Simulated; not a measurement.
# YIn3: pressure against volume

How stiff is YIn3, and at what volume does the pressure vanish? The cell is scaled evenly, atoms carried along, and solved with LAPW, PAW and all-electron datasets made for the crystal.

Program: an electronic-structure code. Level of theory: DFT PBEsol, scalar-relativistic. These are calculated values, not measurements.

## 1. Starting point

Symmetry: Pm-3m, No. 221, cubic system. The conventional cell has a = 4.600 Å, b = 4.600 Å, c = 4.600 Å, α = 90.00°, β = 90.00°, γ = 90.00°. Y (site symmetry m-3m) has 12 In at 3.25 Å in its first shell of neighbours. In (site symmetry 4/mmm) is surrounded by 4 Y at 3.25 Å and 8 In at 3.25 Å.

Coordinates:

```xyz
4
Lattice="4.6000 0.0000 0.0000 0.0000 4.6000 0.0000 0.0000 0.0000 4.6000" Properties=species:S:1:pos:R:3 pbc="T T T"
Y     0.0000    0.0000    0.0000
In    0.0000    2.3000    2.3000
In    2.3000    0.0000    2.3000
In    2.3000    2.3000    0.0000
```

Atoms are numbered in the order of the input: Y1, In2, In3, In4.

## 2. Volume × 0.96, LAPW

input.yaml reads:

```yaml
crystal:
  lattice:
    - [4.5378302168, 0.0, 0.0]
    - [0.0, 4.5378302168, 0.0]
    - [0.0, 0.0, 4.5378302168]
  atoms:
    - { symbol: "Y", position: [0.0, 0.0, 0.0] }
    - { symbol: In, position: [0.0, 0.5, 0.5] }
    - { symbol: In, position: [0.5, 0.0, 0.5] }
    - { symbol: In, position: [0.5, 0.5, 0.0] }
kpoints:
  mp_grid: { grid: [8, 8, 8] }
  band_path:
    path:
      - [0.0, 0.0, 0.0]
      - [0.0, 0.5, 0.0]
      - [0.5, 0.5, 0.0]
      - [0.0, 0.0, 0.0]
      - [0.5, 0.5, 0.5]
      - [0.0, 0.5, 0.0]
      - [0.5, 0.5, 0.5]
      - [0.5, 0.5, 0.0]
    npoints: 5
scf:
  occupations: { method: fermi_dirac, width: 0.08 }
hamiltonian:
  xc: pbesol
  pseudopotentials: { kind: all_electron, lapw: { basis_error: 0.001 } }
output:
  forces: true
  stress: true
  eigenvalues: true
```

Launch:

```sh
$ dft run input.yaml --threads 1 --pin off --max-ram 4096MiB --backend cpu --events-out ev --progress --plain --runs-dir out
```

Standard output, shortened:

```text
LAPW: plane waves up to 6.969 Å⁻¹, error target 1.0e-3 eV per atom; small_component_spin mean_spin; Y in spheres of 1.604 Å, 21 of its electrons in bands, Dirac shells []; In in spheres of 1.604 Å, 21 of its electrons in bands, Dirac shells []
[...]
Pseudopotentials: kind: all_electron
Pseudopotential: Y, LAPW, valence charge 21, Koelling and Harmon's equation, gaussian nucleus
Pseudopotential: In, LAPW, valence charge 21, Koelling and Harmon's equation, gaussian nucleus
Functional definition: PBEsol
[...]
Crystal: 4 atoms, lattice volume = 93.443 Å³
Basis set: ecut = 185.04191258715952 eV, 515 PW (Γ), exchange–correlation at level 2
Bands: 51, of which v1, the nominal top of the filled ones, is band 42 counted from 1 (41 counted from 0)
Symmetry: 48 space group operations
Space group: Pm-3m (ITA 221), of the structure as read, at distance tolerance 4.5e-5 Å
k-points: 35 of 512
[...]
SCF iter   1: F=—  HF=-571988.797817 eV  |F-HF|=—  |Δ(HF+E_count)|=         —  Δρ=1.27e-2  dr2=4.16e-1  ethr=4.95e-4  ⟨swp⟩=2.7  Hψ=11301  notcnv=0
[...]
the basis was enlarged: its passes take 124.2 KiB over the memory plan, 1 of 1 planned eigensolver slots
[...]
SCF iter  10: F=-571988.404856 eV  HF=-571988.404856 eV  |F-HF|=2.37e-8  |Δ(HF+E_count)|=   1.24e-7  Δρ=6.78e-6  dr2=8.46e-8  ethr=7.88e-10  ⟨swp⟩=2.0  Hψ=5425  notcnv=0
[...]
the search or the solves at the SCF's close seem to have found levels that the self-consistency loop had missed (the run counts 1). By its estimate they hold under 1e-12 electrons; where the run keeps them, the occupations were computed again with them
NSCF: frozen V_eff on 36 k-points
SCF converged after 10 iterations
Free energy (F): -571988.404856 eV
[...]
E sigma→0 (E₀):  -571988.389570 eV
Entropy (-TS):   -0.030572 eV (-7.643 meV/atom)
Fermi energy:    15.568666 eV
[...]
--- Forces (eV/Å), atoms counted from 1 ---
  atom   1  Y      0.00000000     0.00000000     0.00000000
  atom   2  In     0.00000000    -0.00000000     0.00000000
  atom   3  In    -0.00000000    -0.00000000    -0.00000000
  atom   4  In     0.00000000     0.00000000    -0.00000000
[...]
--- Stress (GPa, compression-positive) ---
        1.299833       0.000000       0.000000
        0.000000       1.299833       0.000000
        0.000000       0.000000       1.299833
  P = ⅓ Tr σ = 1.2998 GPa (12.998 kbar)
--- Band table (eV; the first three rows and the last of 35) ---
[...]
```

It took 55 s on 1 thread of Arm Neoverse V1, shared host; peak memory 0.48 GiB.

Read from it: pressure 1.30 GPa; no gap.

## 3. Volume × 0.96, PAW

input.yaml reads:

```yaml
crystal:
  lattice:
    - [4.5378302168, 0.0, 0.0]
    - [0.0, 4.5378302168, 0.0]
    - [0.0, 0.0, 4.5378302168]
  atoms:
    - { symbol: "Y", position: [0.0, 0.0, 0.0] }
    - { symbol: In, position: [0.0, 0.5, 0.5] }
    - { symbol: In, position: [0.5, 0.0, 0.5] }
    - { symbol: In, position: [0.5, 0.5, 0.0] }
kpoints:
  mp_grid: { grid: [8, 8, 8] }
scf:
  occupations: { method: fermi_dirac, width: 0.08 }
hamiltonian:
  xc: pbesol
  pseudopotentials: { kind: paw }
output:
  forces: true
  stress: true
  eigenvalues: true
  efg: { contact_densities: true }
  write_density: true
  write_potential: true
  elf: true
  volumetric_format: npy
```

Launch:

```sh
$ dft run input.yaml --threads 1 --pin off --max-ram 4096MiB --backend cpu --events-out ev --progress --plain --runs-dir out
```

Standard output, shortened:

```text
Y, In: output.efg is read without spin–orbit coupling, which moves field gradients at and beside such atoms by some per cent and up to a factor of two; PAW files take it under magnetization.noncollinear and magnetization.spin_orbit
[...]
Pseudopotentials: kind: paw
Pseudopotential: Y, paw, valence charge 11, recommended cutoff 420 eV (normal)
Pseudopotential: In, paw, valence charge 13, recommended cutoff 420 eV (normal)
[... 1 set-up line as earlier in the session ...]
[...]
Crystal: 4 atoms, lattice volume = 93.443 Å³
Basis set: ecut = 420 eV, 1839 PW (Γ), exchange–correlation on 64×64×64 points (8 copies of the dense FFT grid, shifted against one another)
Bands: 30, of which v1, the nominal top of the filled ones, is band 25 counted from 1 (24 counted from 0)
[... 2 set-up lines as earlier in the session ...]
k-points: 35 of 512
[...]
--- Stress (GPa, compression-positive) ---
        1.289046       0.000000       0.000000
        0.000000       1.289046       0.000000
        0.000000       0.000000       1.289046
  P = ⅓ Tr σ = 1.2890 GPa (12.890 kbar)
--- PAW observables at the nuclei: V_zz in 10²¹ V/m², potentials from the cell's mean, atoms counted from 1 ---
  atom   1  Y  V_zz =    -0.000000   η = 0.0000   by run symmetry: forbidden
            electrostatic potential = -5719.191835 V   contact ρ = 443143.390084 e/Å³
  atom   2  In V_zz =   +11.632123   η = 0.0000   by run symmetry: allowed
            electrostatic potential = -7942.331786 V   contact ρ = 1131391.663830 e/Å³
  atom   3  In V_zz =   +11.632123   η = 0.0000   by run symmetry: allowed
            electrostatic potential = -7942.331786 V   contact ρ = 1131391.663830 e/Å³
  atom   4  In V_zz =   +11.632123   η = 0.0000   by run symmetry: allowed
            electrostatic potential = -7942.331786 V   contact ρ = 1131391.663830 e/Å³
--- Band table (eV; the first three rows and the last of 35) ---
[...]
```

Wall time 9.7 s (1 thread of Arm Neoverse V1, shared host); peak memory 0.45 GiB.

Result: pressure 1.29 GPa; no gap; Vzz Y1 0 (by symmetry or below 0.004), In2 11.63 (η = 0.00) (10²¹ V/m²).

## 4. Volume × 0.96, crystal datasets

Edit input.yaml of step 3 so:

```diff
@@ -16,3 +16,3 @@
   xc: pbesol
-  pseudopotentials: { kind: paw }
+  pseudopotentials: { kind: all_electron, datasets: crystal }
 output:
@@ -22,5 +22 @@
   efg: { contact_densities: true }
-  write_density: true
-  write_potential: true
-  elf: true
-  volumetric_format: npy
```

Launch:

```sh
$ dft run input.yaml --threads 1 --pin off --max-ram 4096MiB --backend cpu --events-out ev --progress --plain --runs-dir out
```

Standard output, shortened:

```text
[...]
Y, In: output.efg is read without spin–orbit coupling, which moves field gradients at and beside such atoms by some per cent and up to a factor of two; PAW files take it under magnetization.noncollinear and magnetization.spin_orbit
[...]
[... 1 set-up line as earlier in the session ...]
Pseudopotential: Y, paw, valence charge 11, recommended cutoff 260 eV (normal), Koelling and Harmon's equation, gaussian nucleus
Pseudopotential: In, paw, valence charge 13, recommended cutoff 260 eV (normal), Koelling and Harmon's equation, gaussian nucleus
[... 1 set-up line as earlier in the session ...]
[...]
Crystal: 4 atoms, lattice volume = 93.443 Å³
Basis set: ecut = 260 eV, 895 PW (Γ), exchange–correlation on 48×48×48 points (8 copies of the dense FFT grid, shifted against one another)
Bands: 30, of which v1, the nominal top of the filled ones, is band 25 counted from 1 (24 counted from 0)
[...]
--- Stress (GPa, compression-positive) ---
        1.298762      -0.000000       0.000000
        0.000000       1.298762       0.000000
        0.000000       0.000000       1.298762
  P = ⅓ Tr σ = 1.2988 GPa (12.988 kbar)
--- PAW observables at the nuclei: V_zz in 10²¹ V/m², potentials from the cell's mean, atoms counted from 1 ---
  atom   1  Y  V_zz =    +0.000000   η = 0.0000   by run symmetry: forbidden
            electrostatic potential = -5717.289845 V   contact ρ = 443208.204338 e/Å³
  atom   2  In V_zz =   +11.674589   η = 0.0000   by run symmetry: allowed
            electrostatic potential = -7940.417674 V   contact ρ = 1131321.745504 e/Å³
  atom   3  In V_zz =   +11.674589   η = 0.0000   by run symmetry: allowed
            electrostatic potential = -7940.417674 V   contact ρ = 1131321.745502 e/Å³
  atom   4  In V_zz =   +11.674589   η = 0.0000   by run symmetry: allowed
            electrostatic potential = -7940.417674 V   contact ρ = 1131321.745498 e/Å³
--- Band table (eV; the first three rows and the last of 35) ---
[... band rows left out ...]
[...]
```

Wall time 15 s (1 thread of Arm Neoverse V1, shared host); peak memory 0.54 GiB.

Result: pressure 1.30 GPa; no gap; Vzz Y1 0 (by symmetry or below 0.004), In2 11.67 (η = 0.00) (10²¹ V/m²).

## 5. Volume × 0.99, LAPW

input.yaml reads:

```yaml
crystal:
  lattice:
    - [4.5846152697, 0.0, 0.0]
    - [0.0, 4.5846152697, 0.0]
    - [0.0, 0.0, 4.5846152697]
  atoms:
    - { symbol: "Y", position: [0.0, 0.0, 0.0] }
    - { symbol: In, position: [0.0, 0.5, 0.5] }
    - { symbol: In, position: [0.5, 0.0, 0.5] }
    - { symbol: In, position: [0.5, 0.5, 0.0] }
kpoints:
  mp_grid: { grid: [8, 8, 8] }
  band_path:
    path:
      - [0.0, 0.0, 0.0]
      - [0.0, 0.5, 0.0]
      - [0.5, 0.5, 0.0]
      - [0.0, 0.0, 0.0]
      - [0.5, 0.5, 0.5]
      - [0.0, 0.5, 0.0]
      - [0.5, 0.5, 0.5]
      - [0.5, 0.5, 0.0]
    npoints: 5
scf:
  occupations: { method: fermi_dirac, width: 0.08 }
hamiltonian:
  xc: pbesol
  pseudopotentials: { kind: all_electron, lapw: { basis_error: 0.001 } }
output:
  forces: true
  stress: true
  eigenvalues: true
```

Launch:

```sh
$ dft run input.yaml --threads 1 --pin off --max-ram 4096MiB --backend cpu --events-out ev --progress --plain --runs-dir out
```

Standard output, shortened:

```text
LAPW: plane waves up to 6.879 Å⁻¹, error target 1.0e-3 eV per atom; small_component_spin mean_spin; Y in spheres of 1.621 Å, 21 of its electrons in bands, Dirac shells []; In in spheres of 1.621 Å, 21 of its electrons in bands, Dirac shells []
[...]
[... 4 set-up lines as earlier in the session ...]
[...]
Crystal: 4 atoms, lattice volume = 96.363 Å³
Basis set: ecut = 180.31655911407375 eV, 515 PW (Γ), exchange–correlation at level 2
Bands: 51, of which v1, the nominal top of the filled ones, is band 42 counted from 1 (41 counted from 0)
[... 1 set-up line as earlier in the session ...]
Space group: Pm-3m (ITA 221), of the structure as read, at distance tolerance 4.6e-5 Å
k-points: 35 of 512
[...]
SCF iter  11: F=-571988.409898 eV  HF=-571988.409898 eV  |F-HF|=4.19e-9  |Δ(HF+E_count)|=   1.76e-8  Δρ=1.42e-6  dr2=3.71e-9  ethr=1.26e-10  ⟨swp⟩=2.0  Hψ=5477  notcnv=0
[...]
NSCF: frozen V_eff on 36 k-points
SCF converged after 11 iterations
Free energy (F): -571988.409898 eV
[...]
E sigma→0 (E₀):  -571988.394558 eV
Entropy (-TS):   -0.030681 eV (-7.670 meV/atom)
Fermi energy:    14.989611 eV
[...]
--- Forces (eV/Å), atoms counted from 1 ---
  atom   1  Y     -0.00000000     0.00000000     0.00000000
  atom   2  In     0.00000000    -0.00000000    -0.00000000
  atom   3  In    -0.00000000     0.00000000     0.00000000
  atom   4  In     0.00000000     0.00000000     0.00000000
[...]
--- Stress (GPa, compression-positive) ---
       -0.686260       0.000000       0.000000
        0.000000      -0.686260       0.000000
        0.000000       0.000000      -0.686260
  P = ⅓ Tr σ = -0.6863 GPa (-6.863 kbar)
--- Band table (eV; the first three rows and the last of 35) ---
[...]
```

It took 57 s on 1 thread of Arm Neoverse V1, shared host; peak memory 0.48 GiB.

In short: pressure -0.69 GPa; no gap.

## 6. Volume × 0.99, PAW

input.yaml reads:

```yaml
crystal:
  lattice:
    - [4.5846152697, 0.0, 0.0]
    - [0.0, 4.5846152697, 0.0]
    - [0.0, 0.0, 4.5846152697]
  atoms:
    - { symbol: "Y", position: [0.0, 0.0, 0.0] }
    - { symbol: In, position: [0.0, 0.5, 0.5] }
    - { symbol: In, position: [0.5, 0.0, 0.5] }
    - { symbol: In, position: [0.5, 0.5, 0.0] }
kpoints:
  mp_grid: { grid: [8, 8, 8] }
scf:
  occupations: { method: fermi_dirac, width: 0.08 }
hamiltonian:
  xc: pbesol
  pseudopotentials: { kind: paw }
output:
  forces: true
  stress: true
  eigenvalues: true
  efg: { contact_densities: true }
  write_density: true
  write_potential: true
  elf: true
  volumetric_format: npy
```

Launch:

```sh
$ dft run input.yaml --threads 1 --pin off --max-ram 4096MiB --backend cpu --events-out ev --progress --plain --runs-dir out
```

Standard output, shortened:

```text
Y, In: output.efg is read without spin–orbit coupling, which moves field gradients at and beside such atoms by some per cent and up to a factor of two; PAW files take it under magnetization.noncollinear and magnetization.spin_orbit
[...]
[... 4 set-up lines as earlier in the session ...]
[...]
Crystal: 4 atoms, lattice volume = 96.363 Å³
Basis set: ecut = 420 eV, 1863 PW (Γ), exchange–correlation on 64×64×64 points (8 copies of the dense FFT grid, shifted against one another)
Bands: 30, of which v1, the nominal top of the filled ones, is band 25 counted from 1 (24 counted from 0)
[... 2 set-up lines as earlier in the session ...]
k-points: 35 of 512
[...]
--- Stress (GPa, compression-positive) ---
       -0.695126       0.000000       0.000000
        0.000000      -0.695126       0.000000
        0.000000       0.000000      -0.695126
  P = ⅓ Tr σ = -0.6951 GPa (-6.951 kbar)
--- PAW observables at the nuclei: V_zz in 10²¹ V/m², potentials from the cell's mean, atoms counted from 1 ---
  atom   1  Y  V_zz =    -0.000000   η = 0.0000   by run symmetry: forbidden
            electrostatic potential = -5718.484114 V   contact ρ = 443143.701219 e/Å³
  atom   2  In V_zz =   +11.353011   η = 0.0000   by run symmetry: allowed
            electrostatic potential = -7941.781166 V   contact ρ = 1131392.883017 e/Å³
  atom   3  In V_zz =   +11.353011   η = 0.0000   by run symmetry: allowed
            electrostatic potential = -7941.781166 V   contact ρ = 1131392.883017 e/Å³
  atom   4  In V_zz =   +11.353011   η = 0.0000   by run symmetry: allowed
            electrostatic potential = -7941.781166 V   contact ρ = 1131392.883017 e/Å³
--- Band table (eV; the first three rows and the last of 35) ---
[...]
```

Run time: 9.9 s. Hardware: 1 thread of Arm Neoverse V1, shared host; peak memory 0.45 GiB.

In short: pressure -0.70 GPa; no gap; Vzz Y1 0 (by symmetry or below 0.004), In2 11.35 (η = 0.00) (10²¹ V/m²).

## 7. Volume × 0.99, crystal datasets

Edit input.yaml of step 6 so:

```diff
@@ -16,3 +16,3 @@
   xc: pbesol
-  pseudopotentials: { kind: paw }
+  pseudopotentials: { kind: all_electron, datasets: crystal }
 output:
@@ -22,5 +22 @@
   efg: { contact_densities: true }
-  write_density: true
-  write_potential: true
-  elf: true
-  volumetric_format: npy
```

Launch:

```sh
$ dft run input.yaml --threads 1 --pin off --max-ram 4096MiB --backend cpu --events-out ev --progress --plain --runs-dir out
```

Standard output, shortened:

```text
[...]
Y, In: output.efg is read without spin–orbit coupling, which moves field gradients at and beside such atoms by some per cent and up to a factor of two; PAW files take it under magnetization.noncollinear and magnetization.spin_orbit
[...]
[... 4 set-up lines as earlier in the session ...]
[...]
Crystal: 4 atoms, lattice volume = 96.363 Å³
Basis set: ecut = 260 eV, 925 PW (Γ), exchange–correlation on 50×50×50 points (8 copies of the dense FFT grid, shifted against one another)
Bands: 30, of which v1, the nominal top of the filled ones, is band 25 counted from 1 (24 counted from 0)
[...]
--- Stress (GPa, compression-positive) ---
       -0.687248       0.000000       0.000000
        0.000000      -0.687248       0.000000
        0.000000       0.000000      -0.687248
  P = ⅓ Tr σ = -0.6872 GPa (-6.872 kbar)
--- PAW observables at the nuclei: V_zz in 10²¹ V/m², potentials from the cell's mean, atoms counted from 1 ---
  atom   1  Y  V_zz =    +0.000000   η = 0.0000   by run symmetry: forbidden
            electrostatic potential = -5716.590803 V   contact ρ = 443208.520353 e/Å³
  atom   2  In V_zz =   +11.398171   η = 0.0000   by run symmetry: allowed
            electrostatic potential = -7939.871423 V   contact ρ = 1131322.959204 e/Å³
  atom   3  In V_zz =   +11.398171   η = 0.0000   by run symmetry: allowed
            electrostatic potential = -7939.871422 V   contact ρ = 1131322.959201 e/Å³
  atom   4  In V_zz =   +11.398171   η = 0.0000   by run symmetry: allowed
            electrostatic potential = -7939.871423 V   contact ρ = 1131322.959209 e/Å³
--- Band table (eV; the first three rows and the last of 35) ---
[... band rows left out ...]
[...]
```

Run time: 17 s. Hardware: 1 thread of Arm Neoverse V1, shared host; peak memory 0.55 GiB.

Result: pressure -0.69 GPa; no gap; Vzz Y1 0 (by symmetry or below 0.004), In2 11.40 (η = 0.00) (10²¹ V/m²).

## 8. Volume × 1.02, LAPW

input.yaml reads:

```yaml
crystal:
  lattice:
    - [4.630464464, 0.0, 0.0]
    - [0.0, 4.630464464, 0.0]
    - [0.0, 0.0, 4.630464464]
  atoms:
    - { symbol: "Y", position: [0.0, 0.0, 0.0] }
    - { symbol: In, position: [0.0, 0.5, 0.5] }
    - { symbol: In, position: [0.5, 0.0, 0.5] }
    - { symbol: In, position: [0.5, 0.5, 0.0] }
kpoints:
  mp_grid: { grid: [8, 8, 8] }
  band_path:
    path:
      - [0.0, 0.0, 0.0]
      - [0.0, 0.5, 0.0]
      - [0.5, 0.5, 0.0]
      - [0.0, 0.0, 0.0]
      - [0.5, 0.5, 0.5]
      - [0.0, 0.5, 0.0]
      - [0.5, 0.5, 0.5]
      - [0.5, 0.5, 0.0]
    npoints: 5
scf:
  occupations: { method: fermi_dirac, width: 0.08 }
hamiltonian:
  xc: pbesol
  pseudopotentials: { kind: all_electron, lapw: { basis_error: 0.001 } }
output:
  forces: true
  stress: true
  eigenvalues: true
```

Launch:

```sh
$ dft run input.yaml --threads 1 --pin off --max-ram 4096MiB --backend cpu --events-out ev --progress --plain --runs-dir out
```

Standard output, shortened:

```text
LAPW: plane waves up to 6.793 Å⁻¹, error target 1.0e-3 eV per atom; small_component_spin mean_spin; Y in spheres of 1.637 Å, 21 of its electrons in bands, Dirac shells []; In in spheres of 1.637 Å, 21 of its electrons in bands, Dirac shells []
[...]
[... 4 set-up lines as earlier in the session ...]
[...]
Crystal: 4 atoms, lattice volume = 99.283 Å³
Basis set: ecut = 175.81528540348202 eV, 515 PW (Γ), exchange–correlation at level 2
Bands: 51, of which v1, the nominal top of the filled ones, is band 42 counted from 1 (41 counted from 0)
[... 2 set-up lines as earlier in the session ...]
k-points: 35 of 512
[...]
SCF iter  11: F=-571988.381698 eV  HF=-571988.381698 eV  |F-HF|=5.82e-9  |Δ(HF+E_count)|=   1.14e-8  Δρ=1.41e-6  dr2=3.77e-9  ethr=1.58e-10  ⟨swp⟩=2.0  Hψ=5507  notcnv=0
[...]
NSCF: frozen V_eff on 36 k-points
SCF converged after 11 iterations
Free energy (F): -571988.381698 eV
[...]
E sigma→0 (E₀):  -571988.366145 eV
Entropy (-TS):   -0.031106 eV (-7.776 meV/atom)
Fermi energy:    14.446703 eV
[...]
--- Forces (eV/Å), atoms counted from 1 ---
  atom   1  Y     -0.00000000    -0.00000000    -0.00000000
  atom   2  In     0.00000000     0.00000000    -0.00000000
  atom   3  In     0.00000000     0.00000000     0.00000000
  atom   4  In     0.00000000    -0.00000000    -0.00000000
[...]
--- Stress (GPa, compression-positive) ---
       -2.356948      -0.000000      -0.000000
       -0.000000      -2.356948       0.000000
       -0.000000       0.000000      -2.356948
  P = ⅓ Tr σ = -2.3569 GPa (-23.569 kbar)
--- Band table (eV; the first three rows and the last of 35) ---
[...]
```

Wall time 57 s (1 thread of Arm Neoverse V1, shared host); peak memory 0.48 GiB.

This run gives: pressure -2.36 GPa; no gap.

[end of part 1 of 2]
